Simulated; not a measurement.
# LuH4: what a guessed cell relaxes into, part 2 of 2

Where does this trial cell of LuH4 go when cell and atoms are let free?

DFT PBE, scalar-relativistic, plane waves, PAW. Earlier steps stand in the parts before.

## 4. Final relaxation

The end of the coarse run is made exact in the group found at a tolerance of 0.06 Å and reduced to its primitive cell.

input.yaml reads:

```yaml
crystal:
  lattice:
    - [-1.7606018228, 1.7606018228, 2.8037663251]
    - [1.7606018228, -1.7606018228, 2.8037663251]
    - [1.7606018228, 1.7606018228, -2.8037663251]
  atoms:
    - { symbol: Lu, position: [0.0, 0.0, 0.0] }
    - { symbol: H, position: [0.25, 0.75, 0.5] }
    - { symbol: H, position: [0.75, 0.25, 0.5] }
    - { symbol: H, position: [0.4088913607, 0.4088913607, 0.0] }
    - { symbol: H, position: [0.5911086393, 0.5911086393, 0.0] }
basis:
  ecutwfc: 420
kpoints:
  mp_grid: { grid: [16, 16, 16] }
hamiltonian:
  xc: pbe
scf:
  occupations: { method: gaussian, width: 0.1 }
output:
  forces: true
  stress: true
  eigenvalues: true
relax:
  adjacent_minimum: "off"
  f_tol: 0.01
  max_steps: 80
  cell: { stress_tol: 0.05 }
```

Launch:

```console
> dft run input.yaml --threads 1 --pin off --max-ram 2560MiB --backend cpu --events-out ev --progress --plain --runs-dir out
```

Standard output:

```text
Warning: RAYON_NUM_THREADS=1 ignored (pool sized by the plan → 1); use --threads N
[... 9 set-up lines as earlier in the session ...]
Crystal: 5 atoms, lattice volume = 34.764 Å³
Basis set: ecut = 420 eV, 673 PW (Γ), exchange–correlation on 54×54×54 points (8 copies of the dense FFT grid, shifted against one another)
Bands: 20, of which v1, the nominal top of the filled ones, is band 15 counted from 1 (14 counted from 0)
[... 1 set-up line as earlier in the session ...]
Space group: I4/mmm (ITA 139), of the structure as read, at distance tolerance 3.3e-5 Å
k-points: 349 of 4096
[... 8 set-up lines as earlier in the session ...]
SCF iter   1: F=—  HF=-14796.170076 eV  |F-HF|=—  |Δ(HF+E_count)|=         —  Δρ=6.41e-3  dr2=1.43e-2  ethr=1.77e-3  ⟨swp⟩=5.4  Hψ=39468  notcnv=0
preconditioner: auto → Kerker (q_TF=auto, 2.647 Å⁻¹)  [metal: Δε(μ)=0.025 eV  Ē_g=14.377 eV  σ=0.100 eV  W_gap=0.14  n_scr=14 (ndim 8)  ℏωp=32.7 eV  f_vac=0.000  D(μ)=0.80/eV (n_scr^D=0)]
SCF iter   2: F=—  HF=-14796.165688 eV  |F-HF|=—  |Δ(HF+E_count)|=   4.39e-3  Δρ=3.86e-3  dr2=5.70e-3  ethr=4.93e-5  ⟨swp⟩=2.1  Hψ=15157  notcnv=0  defer=15
SCF iter   3: F=—  HF=-14796.165839 eV  |F-HF|=—  |Δ(HF+E_count)|=   1.51e-4  Δρ=1.88e-3  dr2=1.04e-3  ethr=1.96e-5  ⟨swp⟩=2.3  Hψ=11879  notcnv=0  defer=15
SCF iter   4: F=—  HF=-14796.164198 eV  |F-HF|=—  |Δ(HF+E_count)|=   1.64e-3  Δρ=5.94e-4  dr2=1.05e-4  ethr=3.60e-6  ⟨swp⟩=3.2  Hψ=14375  notcnv=0  defer=15
SCF iter   5: F=—  HF=-14796.164200 eV  |F-HF|=—  |Δ(HF+E_count)|=   1.64e-6  Δρ=2.60e-4  dr2=1.95e-5  ethr=3.62e-7  ⟨swp⟩=2.5  Hψ=14531  notcnv=0  defer=42
SCF iter   6: F=—  HF=-14796.164203 eV  |F-HF|=—  |Δ(HF+E_count)|=   3.81e-6  Δρ=4.68e-5  dr2=6.15e-7  ethr=6.73e-8  ⟨swp⟩=2.0  Hψ=10424  notcnv=0  defer=42
SCF iter   7: F=-14796.164204 eV  HF=-14796.164204 eV  |F-HF|=3.50e-8  |Δ(HF+E_count)|=   2.36e-7  Δρ=1.65e-5  dr2=7.22e-8  ethr=3.45e-10  ⟨swp⟩=12.1  Hψ=51042  notcnv=0
SCF 1 converged in 7 iterations: F = -14796.164204 eV  dr2 = 7.22e-8
relax step   1: F+E_penalty+E_count = -14796.16420369 eV  Δ(F+E_penalty+E_count) = +0.000e0 eV  max|allowed force component| = 1.247e-1 eV/Å  Δτ_max = 0.0000 Å  P = -0.185 GPa  Ω = 34.764 Å³  (7 SCF iters, dr2 threshold 1.00e-7 eV, accepted)
Crystal: 5 atoms, lattice volume = 34.732 Å³
[... 2 set-up lines as earlier in the session ...]
iter 1 solved again at ethr=1.59e-6 eV; its pass at ethr=3.10e-3 eV (dr2=4.60e-4 eV) is discarded
SCF iter   1: F=—  HF=-14796.166222 eV  |F-HF|=—  |Δ(HF+E_count)|=         —  Δρ=1.47e-3  dr2=4.61e-4  ethr=1.59e-6  ⟨swp⟩=2.0  Hψ=39189  notcnv=0
preconditioner: auto → Kerker (q_TF=auto, 2.648 Å⁻¹)  [metal: Δε(μ)=0.010 eV  Ē_g=14.404 eV  σ=0.100 eV  W_gap=0.06  n_scr=14 (ndim 8)  ℏωp=32.7 eV  f_vac=0.000  D(μ)=0.88/eV (n_scr^D=8)]
SCF iter   2: F=—  HF=-14796.166182 eV  |F-HF|=—  |Δ(HF+E_count)|=   3.99e-5  Δρ=9.26e-4  dr2=1.99e-4  ethr=1.59e-6  ⟨swp⟩=1.0  Hψ=6982  notcnv=0
SCF iter   3: F=—  HF=-14796.166147 eV  |F-HF|=—  |Δ(HF+E_count)|=   3.54e-5  Δρ=1.10e-4  dr2=2.65e-6  ethr=6.85e-7  ⟨swp⟩=2.3  Hψ=11013  notcnv=0
SCF iter   4: F=—  HF=-14796.166145 eV  |F-HF|=—  |Δ(HF+E_count)|=   2.23e-6  Δρ=7.93e-5  dr2=8.77e-7  ethr=1.72e-9  ⟨swp⟩=10.2  Hψ=49847  notcnv=0
SCF iter   5: F=-14796.166145 eV  HF=-14796.166145 eV  |F-HF|=2.33e-8  |Δ(HF+E_count)|=   5.44e-7  Δρ=2.10e-5  dr2=1.34e-7  ethr=1.72e-9  ⟨swp⟩=6.9  Hψ=37092  notcnv=0
SCF 2 converged in 5 iterations: F = -14796.166145 eV  dr2 = 1.34e-7
relax step   2: F+E_penalty+E_count = -14796.16614535 eV  Δ(F+E_penalty+E_count) = -1.942e-3 eV  max|allowed force component| = 8.177e-2 eV/Å  Δτ_max = 0.0092 Å  P = +0.143 GPa  Ω = 34.732 Å³  energy of the carried Pulay correction = +4.782e-5 eV  (5 SCF iters, dr2 threshold 5.00e-7 eV, accepted)
Crystal: 5 atoms, lattice volume = 35.224 Å³
Basis set: ecut = 420 eV, 697 PW (Γ), exchange–correlation on 54×54×54 points (8 copies of the dense FFT grid, shifted against one another)
iter 1 solved again at ethr=2.27e-5 eV; its pass at ethr=3.10e-3 eV (dr2=6.58e-3 eV) is discarded
SCF iter   1: F=—  HF=-14796.167274 eV  |F-HF|=—  |Δ(HF+E_count)|=         —  Δρ=4.98e-3  dr2=5.91e-3  ethr=2.27e-5  ⟨swp⟩=2.7  Hψ=45033  notcnv=0
preconditioner: auto → Kerker (q_TF=auto, 2.641 Å⁻¹)  [metal: Δε(μ)=0.020 eV  Ē_g=14.408 eV  σ=0.100 eV  W_gap=0.11  n_scr=14 (ndim 8)  ℏωp=32.5 eV  f_vac=0.000  D(μ)=0.98/eV (n_scr^D=10)]
SCF iter   2: F=—  HF=-14796.166608 eV  |F-HF|=—  |Δ(HF+E_count)|=   6.66e-4  Δρ=3.03e-3  dr2=2.35e-3  ethr=2.04e-5  ⟨swp⟩=2.5  Hψ=9849  notcnv=0
SCF iter   3: F=—  HF=-14796.166934 eV  |F-HF|=—  |Δ(HF+E_count)|=   3.26e-4  Δρ=1.29e-3  dr2=5.02e-4  ethr=8.11e-6  ⟨swp⟩=2.6  Hψ=13236  notcnv=0
SCF iter   4: F=—  HF=-14796.166046 eV  |F-HF|=—  |Δ(HF+E_count)|=   8.88e-4  Δρ=4.04e-4  dr2=2.72e-5  ethr=1.73e-6  ⟨swp⟩=3.2  Hψ=14925  notcnv=0
SCF iter   5: F=—  HF=-14796.166070 eV  |F-HF|=—  |Δ(HF+E_count)|=   2.38e-5  Δρ=1.14e-4  dr2=4.77e-6  ethr=9.39e-8  ⟨swp⟩=2.6  Hψ=14959  notcnv=0
SCF iter   6: F=—  HF=-14796.166066 eV  |F-HF|=—  |Δ(HF+E_count)|=   3.31e-6  Δρ=2.51e-5  dr2=2.11e-7  ethr=1.44e-9  ⟨swp⟩=8.7  Hψ=54073  notcnv=0
SCF iter   7: F=-14796.166066 eV  HF=-14796.166066 eV  |F-HF|=2.00e-8  |Δ(HF+E_count)|=   1.91e-7  Δρ=1.66e-5  dr2=8.88e-8  ethr=7.28e-10  ⟨swp⟩=8.0  Hψ=40932  notcnv=0
SCF 3 converged in 7 iterations: F = -14796.166066 eV  dr2 = 8.88e-8
relax step   3: F+E_penalty+E_count = -14796.16606639 eV  Δ(F+E_penalty+E_count) = +7.896e-5 eV  max|allowed force component| = 6.939e-2 eV/Å  Δτ_max = 0.0299 Å  P = -0.236 GPa  Ω = 35.224 Å³  energy of the carried Pulay correction = -6.900e-4 eV  (7 SCF iters, dr2 threshold 4.18e-7 eV, accepted)
Crystal: 5 atoms, lattice volume = 34.956 Å³
iter 1 solved again at ethr=5.25e-6 eV; its pass at ethr=3.10e-3 eV (dr2=1.52e-3 eV) is discarded
SCF iter   1: F=—  HF=-14796.167661 eV  |F-HF|=—  |Δ(HF+E_count)|=         —  Δρ=2.36e-3  dr2=1.26e-3  ethr=5.25e-6  ⟨swp⟩=2.6  Hψ=43283  notcnv=0
preconditioner: auto → Kerker (q_TF=auto, 2.645 Å⁻¹)  [metal: Δε(μ)=0.006 eV  Ē_g=14.371 eV  σ=0.100 eV  W_gap=0.04  n_scr=14 (ndim 8)  ℏωp=32.6 eV  f_vac=0.000  D(μ)=0.92/eV (n_scr^D=8)]
SCF iter   2: F=—  HF=-14796.167523 eV  |F-HF|=—  |Δ(HF+E_count)|=   1.38e-4  Δρ=1.42e-3  dr2=4.94e-4  ethr=4.36e-6  ⟨swp⟩=2.6  Hψ=9950  notcnv=0
SCF iter   3: F=—  HF=-14796.167594 eV  |F-HF|=—  |Δ(HF+E_count)|=   7.07e-5  Δρ=5.90e-4  dr2=1.06e-4  ethr=1.70e-6  ⟨swp⟩=2.3  Hψ=11879  notcnv=0
SCF iter   4: F=—  HF=-14796.167410 eV  |F-HF|=—  |Δ(HF+E_count)|=   1.84e-4  Δρ=1.90e-4  dr2=6.13e-6  ethr=3.67e-7  ⟨swp⟩=3.2  Hψ=14589  notcnv=0
SCF iter   5: F=—  HF=-14796.167419 eV  |F-HF|=—  |Δ(HF+E_count)|=   8.65e-6  Δρ=5.93e-5  dr2=1.23e-6  ethr=2.11e-8  ⟨swp⟩=2.4  Hψ=12177  notcnv=0
SCF iter   6: F=-14796.167418 eV  HF=-14796.167418 eV  |F-HF|=4.17e-8  |Δ(HF+E_count)|=   8.89e-7  Δρ=1.14e-5  dr2=4.59e-8  ethr=1.04e-9  ⟨swp⟩=9.7  Hψ=46285  notcnv=0
SCF 4 converged in 6 iterations: F = -14796.167418 eV  dr2 = 4.59e-8
relax step   4: F+E_penalty+E_count = -14796.16741777 eV  Δ(F+E_penalty+E_count) = -1.351e-3 eV  max|allowed force component| = 1.220e-2 eV/Å  Δτ_max = 0.0139 Å  P = -0.015 GPa  Ω = 34.956 Å³  energy of the carried Pulay correction = -2.900e-4 eV  (6 SCF iters, dr2 threshold 3.01e-7 eV, accepted)
Crystal: 5 atoms, lattice volume = 34.966 Å³
iter 1 solved again at ethr=7.30e-8 eV; its pass at ethr=3.10e-3 eV (dr2=2.12e-5 eV) is discarded
SCF iter   1: F=—  HF=-14796.167424 eV  |F-HF|=—  |Δ(HF+E_count)|=         —  Δρ=3.33e-4  dr2=2.09e-5  ethr=7.30e-8  ⟨swp⟩=2.0  Hψ=39649  notcnv=0
preconditioner: auto → Kerker (q_TF=auto, 2.645 Å⁻¹)  [metal: Δε(μ)=0.003 eV  Ē_g=14.391 eV  σ=0.100 eV  W_gap=0.02  n_scr=14 (ndim 8)  ℏωp=32.6 eV  f_vac=0.000  D(μ)=0.93/eV (n_scr^D=8)]
SCF iter   2: F=—  HF=-14796.167426 eV  |F-HF|=—  |Δ(HF+E_count)|=   2.30e-6  Δρ=2.06e-4  dr2=8.47e-6  ethr=7.19e-8  ⟨swp⟩=1.2  Hψ=7577  notcnv=0
SCF iter   3: F=—  HF=-14796.167427 eV  |F-HF|=—  |Δ(HF+E_count)|=   8.92e-7  Δρ=5.24e-5  dr2=8.62e-7  ethr=2.92e-8  ⟨swp⟩=2.0  Hψ=10626  notcnv=0
SCF iter   4: F=—  HF=-14796.167425 eV  |F-HF|=—  |Δ(HF+E_count)|=   1.87e-6  Δρ=2.35e-5  dr2=9.18e-8  ethr=2.97e-9  ⟨swp⟩=3.0  Hψ=14525  notcnv=0
SCF iter   5: F=—  HF=-14796.167425 eV  |F-HF|=—  |Δ(HF+E_count)|=   4.71e-8  Δρ=5.20e-6  dr2=9.09e-9  ethr=3.21e-11  ⟨swp⟩=5.6  Hψ=40870  notcnv=0
SCF iter   6: F=-14796.167425 eV  HF=-14796.167425 eV  |F-HF|=2.36e-11  |Δ(HF+E_count)|=   9.14e-9  Δρ=1.70e-6  dr2=1.06e-9  ethr=3.14e-11  ⟨swp⟩=6.0  Hψ=31415  notcnv=0
SCF 5 converged in 6 iterations: F = -14796.167425 eV  dr2 = 1.06e-9
relax step   5: F+E_penalty+E_count = -14796.16742489 eV  Δ(F+E_penalty+E_count) = -7.119e-6 eV  max|allowed force component| = 2.199e-3 eV/Å  Δτ_max = 0.0020 Å  P = +0.038 GPa  Ω = 34.966 Å³  energy of the carried Pulay correction = -3.045e-4 eV  (6 SCF iters, dr2 threshold 9.31e-9 eV, accepted)
Crystal: 5 atoms, lattice volume = 34.976 Å³
iter 1 solved again at ethr=3.46e-9 eV; its pass at ethr=3.10e-3 eV (dr2=1.00e-6 eV) is discarded
SCF iter   1: F=—  HF=-14796.167408 eV  |F-HF|=—  |Δ(HF+E_count)|=         —  Δρ=4.93e-5  dr2=6.32e-7  ethr=3.46e-9  ⟨swp⟩=3.1  Hψ=44885  notcnv=0
preconditioner: auto → Kerker (q_TF=auto, 2.644 Å⁻¹)  [metal: Δε(μ)=0.003 eV  Ē_g=14.389 eV  σ=0.100 eV  W_gap=0.02  n_scr=14 (ndim 8)  ℏωp=32.6 eV  f_vac=0.000  D(μ)=0.93/eV (n_scr^D=8)]
SCF iter   2: F=—  HF=-14796.167412 eV  |F-HF|=—  |Δ(HF+E_count)|=   4.10e-6  Δρ=2.62e-5  dr2=1.90e-7  ethr=2.18e-9  ⟨swp⟩=2.0  Hψ=9777  notcnv=0
SCF iter   3: F=—  HF=-14796.167412 eV  |F-HF|=—  |Δ(HF+E_count)|=   1.15e-8  Δρ=1.33e-5  dr2=5.08e-8  ethr=6.54e-10  ⟨swp⟩=2.3  Hψ=11493  notcnv=0
SCF iter   4: F=-14796.167412 eV  HF=-14796.167412 eV  |F-HF|=1.06e-9  |Δ(HF+E_count)|=   3.89e-8  Δρ=4.18e-6  dr2=4.38e-9  ethr=3.86e-11  ⟨swp⟩=5.1  Hψ=40953  notcnv=0
SCF 6 converged in 4 iterations: F = -14796.167412 eV  dr2 = 4.38e-9
relax step   6: F+E_penalty+E_count = -14796.16741161 eV  Δ(F+E_penalty+E_count) = +1.328e-5 eV  max|allowed force component| = 7.900e-5 eV/Å  Δτ_max = 0.0000 Å  P = +0.001 GPa  Ω = 34.976 Å³  energy of the carried Pulay correction = -3.200e-4 eV  (4 SCF iters, dr2 threshold 1.12e-8 eV, accepted)
[... 1 set-up line as earlier in the session ...]
iter 1 solved again at ethr=6.21e-7 eV; its pass at ethr=3.10e-3 eV (dr2=1.80e-4 eV) is discarded
SCF iter   1: F=—  HF=-14796.167735 eV  |F-HF|=—  |Δ(HF+E_count)|=         —  Δρ=5.63e-5  dr2=4.64e-8  ethr=6.21e-7  ⟨swp⟩=4.0  Hψ=62453  notcnv=0
eigensolver tolerance schedule: the retry pair's looser diagonalisation over-reported the residual by 3882.92 of it (diagonalisation noise at 3.51 of the residual, at the tolerance the schedule requests for it); recorded, not acted on — ethr = c·dr2/N_el stays at c = 1.0e-1
SCF iter   2: F=—  HF=-14796.167742 eV  |F-HF|=—  |Δ(HF+E_count)|=   7.06e-6  Δρ=2.93e-5  dr2=1.61e-8  ethr=1.60e-10  ⟨swp⟩=4.0  Hψ=19787  notcnv=0
SCF iter   3: F=—  HF=-14796.167742 eV  |F-HF|=—  |Δ(HF+E_count)|=   7.45e-7  Δρ=1.64e-5  dr2=5.25e-9  ethr=5.57e-11  ⟨swp⟩=2.2  Hψ=12918  notcnv=0
SCF iter   4: F=—  HF=-14796.167743 eV  |F-HF|=—  |Δ(HF+E_count)|=   3.30e-7  Δρ=1.25e-6  dr2=3.04e-10  ethr=1.81e-11  ⟨swp⟩=2.0  Hψ=10699  notcnv=0
SCF iter   5: F=—  HF=-14796.167743 eV  |F-HF|=—  |Δ(HF+E_count)|=  5.51e-10  Δρ=7.11e-7  dr2=9.33e-11  ethr=1.05e-12  ⟨swp⟩=2.0  Hψ=11421  notcnv=0
SCF iter   6: F=-14796.167743 eV  HF=-14796.167743 eV  |F-HF|=1.82e-12  |Δ(HF+E_count)|=  4.35e-10  Δρ=1.20e-7  dr2=4.96e-12  ethr=1.00e-12  ⟨swp⟩=6.2  Hψ=33837  notcnv=0
SCF 7 converged in 6 iterations: F = -14796.167743 eV  dr2 = 4.96e-12
relax step   7: F+E_penalty+E_count = -14796.16774271 eV  Δ(F+E_penalty+E_count) = -3.311e-4 eV  max|allowed force component| = 3.495e-4 eV/Å  Δτ_max = 0.0000 Å  P = +0.014 GPa  Ω = 34.976 Å³  stress off target by 1.67e-2 GPa  SCF on the basis re-selected at this cell (its energy is not comparable with the rows above)  (6 SCF iters)
basis re-selected at this cell: Δ(F+E_penalty+E_count) = -3.311e-4 eV, ΔP = +0.013 GPa vs the last step (what re-selecting the basis moved, of the pressure what is left beyond the Pulay correction that the steps carried, after the strain that the cell walked since its last selection, with what the two solves' SCF thresholds leave and, on support functions, any second-order correction that the steps lacked; it is no measure of the basis error at this ecutwfc). This SCF's stress stands 1.67e-2 GPa from its target on what of the cell is left free (relax.cell.stress_tol is 5.00e-2 GPa) and its largest allowed force component is 3.50e-4 eV/Å (relax.f_tol is 1.00e-2 eV/Å): within both
SCF converged after 6 iterations
Free energy (F): -14796.167743 eV
Harris-Foulkes:  -14796.167743 eV  (|F-HF|=1.82e-12)
Internal energy: -14796.163085 eV  (E = F + TS)
E sigma→0 (E₀):  -14796.165414 eV
Entropy (-TS):   -0.004657 eV (-0.931 meV/atom)
Fermi energy:    13.906401 eV
--- Per-component energies (eV) ---
  E_band       = -2.059343
  E_kinetic    = 476.199096
  E_local      = -6815.205434  (includes V_loc(G=0)·N_el)
  E_nonlocal   = 580.419074
  E_hartree    = 2856.239826
  E_xc         = -256.454960
  E_vxc        = -308.034557  (∫ρ·V_xc dr)
  E_paw        = -7375.066760  (= ΣΔE_a)
  E_vpaw       = 352.087129  (= ΣTr[D̂ρ^β])
  E_aug_tail   = -0.004325  (compensation charges beyond the density's cutoff)
  E_ewald      = -4262.289603
  E_smearing   = -0.004657  (= −TS)
  E_closure    = -0.000000  (closes the sum)
  Σ components = -14796.167743   (vs F -14796.167743, Δ=0.00e0)
--- Forces (eV/Å), atoms counted from 1 ---
  atom   1  Lu     0.00000000     0.00000000    -0.00000000
  atom   2  H      0.00000000     0.00000000     0.00000000
  atom   3  H      0.00000000    -0.00000000     0.00000000
  atom   4  H      0.00000000    -0.00000000     0.00034954
  atom   5  H      0.00000000     0.00000000    -0.00034954
  max |Σ_I F_I| component: 1.36e-19 eV/Å
--- Stress (GPa, compression-positive) ---
        0.016707       0.000000       0.000000
        0.000000       0.016707       0.000000
        0.000000      -0.000000       0.007447
  P = ⅓ Tr σ = 0.0136 GPa (0.136 kbar)
--- Band table (eV; the first three rows and the last of 349) ---
  k-point 0: bands = ["-43.1813", "-13.8018", "-13.8018", "-13.6912", "1.3262", "7.8080", "8.0042", "8.0042", "8.0164", "8.0810", "8.1102", "8.1102", "11.5798", "12.2959", "13.7305", "14.5347", "14.5347", "16.0030", "16.3304", "17.3891"]
  k-point 1: bands = ["-43.1804", "-13.8170", "-13.8089", "-13.6944", "1.4373", "7.8069", "7.9966", "8.0056", "8.0190", "8.0791", "8.1064", "8.1081", "11.5027", "11.7634", "13.7994", "14.3088", "15.2000", "15.8871", "16.7263", "17.1678"]
  k-point 2: bands = ["-43.1779", "-13.8592", "-13.8291", "-13.7034", "1.7575", "7.8033", "7.9740", "8.0094", "8.0259", "8.0741", "8.0961", "8.1022", "10.8580", "11.2076", "13.9418", "14.0076", "15.5894", "16.4973", "17.0353", "17.5738"]
  k-point 348: bands = ["-43.1676", "-14.0030", "-13.8749", "-13.8749", "4.1774", "6.8983", "8.0148", "8.0148", "8.0443", "8.0555", "8.0753", "8.0753", "8.1653", "8.4246", "17.0394", "18.3681", "18.3681", "18.3908", "18.5997", "18.5997"]
--- Relaxed structure (6 steps of the walk, 6 accepted, 1 SCFs on fresh bases) ---
  F+E_penalty+E_count = -14796.16774271 eV   max|allowed force component| = 3.495e-4 eV/Å   (the final SCF, on the basis selected at the relaxed cell)
  cell:  # Å, volume = 34.9762 Å³
    - [-1.7628665872840807, 1.7628665872840807, 2.813677663792161]
    - [1.7628665872840807, -1.7628665872840807, 2.813677663792161]
    - [1.7628665872840807, 1.7628665872840807, -2.813677663792161]
  atoms:
    - { symbol: Lu, position: [-1.2374237185511075e-19, -1.2374237185511084e-19, -1.2964475448643078e-34] }
    - { symbol: H, position: [0.25, 0.75, 0.5] }
    - { symbol: H, position: [0.75, 0.25, 0.5] }
    - { symbol: H, position: [0.41371938262372215, 0.41371938262372215, -4.809684965945549e-34] }
    - { symbol: H, position: [0.586280617376278, 0.586280617376278, -7.7223069116042e-34] }
```

It took 3.2 min on 1 thread of Arm Neoverse N1, shared host; peak memory 0.49 GiB.

The steps of the relaxation:

```csv
step,E - E(step 1) (eV/cell),largest force component (eV/Å),pressure (GPa),volume (Å³)
1,0.0000,0.1247,-0.19,34.76
2,-0.0019,0.0818,0.14,34.73
3,-0.0019,0.0694,-0.24,35.22
4,-0.0032,0.0122,-0.01,34.96
5,-0.0032,0.0022,0.04,34.97
6,-0.0032,0.0001,0.00,34.98
7,-0.0035,0.0003,0.01,34.98
```

Step 1 is the start. Step 7 repeats the geometry before it on a plane-wave basis chosen anew for that cell, so its energy need not be comparable with the rows above.

Lengths and angles in the start's conventional setting:

|  | before | after | change |
| --- | --- | --- | --- |
| a (Å) | 3.521 | 3.526 | +0.1 % |
| b (Å) | 3.521 | 3.526 | +0.1 % |
| c (Å) | 5.608 | 5.627 | +0.4 % |
| volume (Å³/atom) | 6.95 | 7.00 | +0.6 % |
| shortest distance (Å) | 1.022 | 0.971 | -5.0 % |
| space group (0.01 Å) | I4/mmm | I4/mmm | same |

Forces and stress were held to the start's 16 operations: a distortion of lower symmetry was not tested.

## 5. Changing settings: ecutwfc 500 eV, occupations.method tetrahedron, dr2_threshold 1.0e-06, width left out

input.yaml reads:

```yaml
crystal:
  lattice:
    - [-1.7628665873, 1.7628665873, 2.8136776638]
    - [1.7628665873, -1.7628665873, 2.8136776638]
    - [1.7628665873, 1.7628665873, -2.8136776638]
  atoms:
    - { symbol: Lu, position: [0.0, 0.0, 0.0] }
    - { symbol: H, position: [0.25, 0.75, 0.5] }
    - { symbol: H, position: [0.75, 0.25, 0.5] }
    - { symbol: H, position: [0.4137193826, 0.4137193826, 0.0] }
    - { symbol: H, position: [0.5862806174, 0.5862806174, 0.0] }
basis:
  ecutwfc: "500 eV"
kpoints:
  mp_grid: { grid: [16, 16, 16] }
hamiltonian:
  xc: pbe
scf:
  occupations: { method: tetrahedron }
  convergence: { dr2_threshold: 1.0e-06 }
output:
  forces: true
  eigenvalues: true
  stress: true
```

Launch:

```console
> dft run input.yaml --threads 1 --pin off --max-ram 2560MiB --backend cpu --events-out ev --progress --plain --runs-dir out
```

Standard output (excerpt; [...] marks lines left out):

```text
Warning: output.forces, output.stress, relax.cell or npt_langevin: where a Kohn–Sham band that disperses or a degenerate level is filled in part under the method tetrahedron, the forces or the stress that this run publishes need not agree with its energy (scf.occupations.method in the [...]
Warning: scf.convergence.dr2_threshold = 1e-6 eV is looser than this run's default, which is 1e-7 eV or tighter. The error in the forces grows as the threshold's square root, so leave the key out unless less accurate forces are enough
Warning: output.stress: scf.convergence.dr2_threshold = 1e-6 eV is looser than the 5e-10 eV advised for a printed stress (1e-10 eV for each atom of the cell: 5). What an SCF threshold leaves in a stress goes as its square root, and in the free energy as the threshold itself, and one [...]
Warning: RAYON_NUM_THREADS=1 ignored (pool sized by the plan → 1); use --threads N
[...]
Free energy (F): -14796.171198 eV
[...]
E sigma→0 (E₀):  -14796.171198 eV
Fermi energy:    13.914068 eV
[...]
--- Forces (eV/Å), atoms counted from 1 ---
  atom   1  Lu    -0.00000000     0.00000000     0.00000000
  atom   2  H     -0.00000000    -0.00000000     0.00000000
  atom   3  H      0.00000000     0.00000000    -0.00000000
  atom   4  H     -0.00000000     0.00000000    -0.00100162
  atom   5  H      0.00000000     0.00000000     0.00100162
[...]
--- Stress (GPa, compression-positive) ---
       -0.092406       0.000000       0.000000
        0.000000      -0.092406       0.000000
        0.000000       0.000000       0.028571
  P = ⅓ Tr σ = -0.0521 GPa (-0.521 kbar)
--- Band table (eV; the first three rows and the last of 349) ---
  k-point 0: bands = ["-43.1807", "-13.8017", "-13.8017", "-13.6894", "1.3268", "7.8067", "8.0022", "8.0022", "8.0153", "8.0794", "8.1089", "8.1089", "11.5806", "12.2950", "13.7295", "14.5353", "14.5353", "16.0035", "16.3300", "17.3893"]
[...]
```

It took 32 s on 1 thread of Arm Neoverse N1, shared host; peak memory 0.5 GiB.

| run | ending | energy change | pressure (GPa) | gap (eV) | force (eV/Å) | cycles | time |
| --- | --- | --- | --- | --- | --- | --- | --- |
| step 4 | converged | 0 | 0.0 | 0.00 | 0.00 | - | 3.2 min |
| variant | converged | -1.2 meV/atom (σ→0) | -0.1 | 0.00 | 0.00 | 7 | 32 s |

Changing the cutoff, smearing and convergence setting moves the energy by -1.2 meV/atom (σ→0 values). More than one kind of setting changed, and this run alone doesn't tell their shares apart.

## 6. Summary of results

What follows sums up all 2 parts. Changes of volume or cell count from the first structure of part 1.

| quantity | value |
| --- | --- |
| symmetry at the end (tolerance 0.05 Å) | space group I4/mmm (No. 139) |
| conventional cell | a = 3.526 Å, b = 3.526 Å, c = 5.627 Å, α = 90.00°, β = 90.00°, γ = 90.00° |
| volume | 7.00 Å³/atom |
| energy over the elements (uncorrected; H, N, O, F and Cl as molecules) | -0.05 eV/atom |
| gap on the mesh | none (metal) |

In words: The space group I4/mmm (No. 139) is kept, and the volume per atom shrinks by 46.2 % from the first guess. It lies below the elements, which doesn't yet make it stable: competing phases were not computed in this session. No finished test with a distortion of lower symmetry is shown, so the end may be a saddle point. The runs treat Lu without spin-orbit coupling.
